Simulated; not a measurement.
**YSi2Ru2: from the listed structure to its properties**

This session takes YSi2Ru2 and sets out to relax cell and atoms and see whether it has a gap, which orbitals make up the states near it and how charge is shared.

The COD entry's cell or inner coordinates are ideal or old and differ from later refinements, so a difference from it is no clean test against experiment.

Method: DFT r2SCAN, scalar-relativistic, plane waves, PAW.

## (1) The system as given

Symmetry: I4/mmm, No. 139, tetragonal system. The conventional cell has a = 4.156 Å, b = 4.156 Å, c = 9.537 Å, α = 90.00°, β = 90.00°, γ = 90.00°. Y (site symmetry 4/mmm) is surrounded by 8 Ru at 3.16 Å and 10 Si at 3.17 to 3.58 Å. Around Si (site symmetry 4mm) lie 1 Si at 2.38 Å and 4 Ru at 2.40 Å and 4 Y at 3.17 Å. Ru (site symmetry -4m2) has 4 Si at 2.40 Å as nearest neighbours.

Structure file:

```xyz
5
Lattice="-2.0779 2.0779 4.7686 2.0779 -2.0779 4.7686 2.0779 2.0779 -4.7686" Properties=species:S:1:pos:R:3 pbc="T T T"
Y     0.0000    0.0000    0.0000
Si    0.0000    0.0000    3.5764
Si    0.0000    0.0000    5.9607
Ru    0.0000    2.0779    2.3843
Ru    2.0779    0.0000    2.3843
```

Source of the structure: the Crystallography Open Database.

(A quick probe on a coarse mesh, which set the mesh and smearing, is not shown.)

## (3) A loose first relaxation

Contents of input.yaml:

```yaml
crystal:
  lattice:
    - [-2.07785, 2.07785, 4.76855]
    - [2.07785, -2.07785, 4.76855]
    - [2.07785, 2.07785, -4.76855]
  atoms:
    - { symbol: "Y", position: [0.0, 0.0, 0.0] }
    - { symbol: Si, position: [0.375, 0.375, 0.0] }
    - { symbol: Si, position: [0.625, 0.625, 0.0] }
    - { symbol: Ru, position: [0.75, 0.25, 0.5] }
    - { symbol: Ru, position: [0.25, 0.75, 0.5] }
basis:
  ecutwfc: 500
kpoints:
  mp_grid: { grid: [6, 6, 6] }
hamiltonian:
  xc: r2scan
scf:
  occupations: { method: gaussian, width: 0.1 }
output:
  forces: true
  stress: true
  eigenvalues: true
relax:
  adjacent_minimum: "off"
  f_tol: 0.05
  max_steps: 80
  cell: { stress_tol: 0.5 }
```

Started as:

```sh
$ dft run input.yaml --threads 2 --pin off --max-ram 5120MiB --backend cpu --events-out ev --progress --plain --runs-dir out
```

Further runs follow: full relaxation; electronic structure at the relaxed geometry.

What does the calculation give? Wanted: relaxed cell; volume; gap; states at the Fermi level; Bader charges.

**Answer**, as computed:

| quantity | value |
| --- | --- |
| relaxed cell (conventional) | a = 4.166 Å, b = 4.166 Å, c = 9.536 Å, α = 90.00°, β = 90.00°, γ = 90.00° |
| space group (0.01 Å) | I4/mmm (No. 139) |
| volume | 16.55 Å³/atom |
| gap | none (metal) |
| states at the Fermi level | 2.07 per eV per cell |
| Bader charges | Y +1.81, Si +0.25, Ru -1.16 e |

In words: Relaxation left the volume within 0.5 % of the start. A measured lattice constant a of YSi2Ru2 is 4.158 Å (quoted in “Revealing the intrinsic electronic structure and complex fermiology of YRu2Si2 using angle-resolved photoemission spectroscopy”, 2023, arxiv:2304.07871); the calculated 4.166 Å misses it by +0.2 %. Against the measured lattice constant c of YSi2Ru2, 9.546 Å (quoted in “Revealing the intrinsic electronic structure and complex fermiology of YRu2Si2 using angle-resolved photoemission spectroscopy”, 2023, arxiv:2304.07871), the calculated 9.536 Å is off by -0.1 %. That is the cell relaxed with r2SCAN, without thermal expansion or zero-point motion. There is no gap at this level. Of the projected weight within 0.25 eV of the Fermi level, the largest part is Ru 4d (48 %) and Y 4d (28 %). Bader charges reach 1.8 e, so charge transfer in this metal is strong.

**Sources of the measured values.**

“Revealing the intrinsic electronic structure and complex fermiology of YRu2Si2 using angle-resolved photoemission spectroscopy”, 2023, arxiv:2304.07871 quotes, for a bulk crystal of YSi2Ru2: lattice constant a 4.158 ± 0.0006 Å; lattice constant c 9.546 ± 0.002 Å.

Wall times with 5 atoms in the input: r2SCAN single point (2 runs), 36 s to 5.6 min each; r2SCAN cell relaxation (2 runs), 2.3 to 6.8 min each. They ran on 2 threads of Intel Xeon at 2.5 GHz (Skylake/Cascade Lake). Each time covers all that its run computed. The hosts were shared with other jobs. The program was a development build.
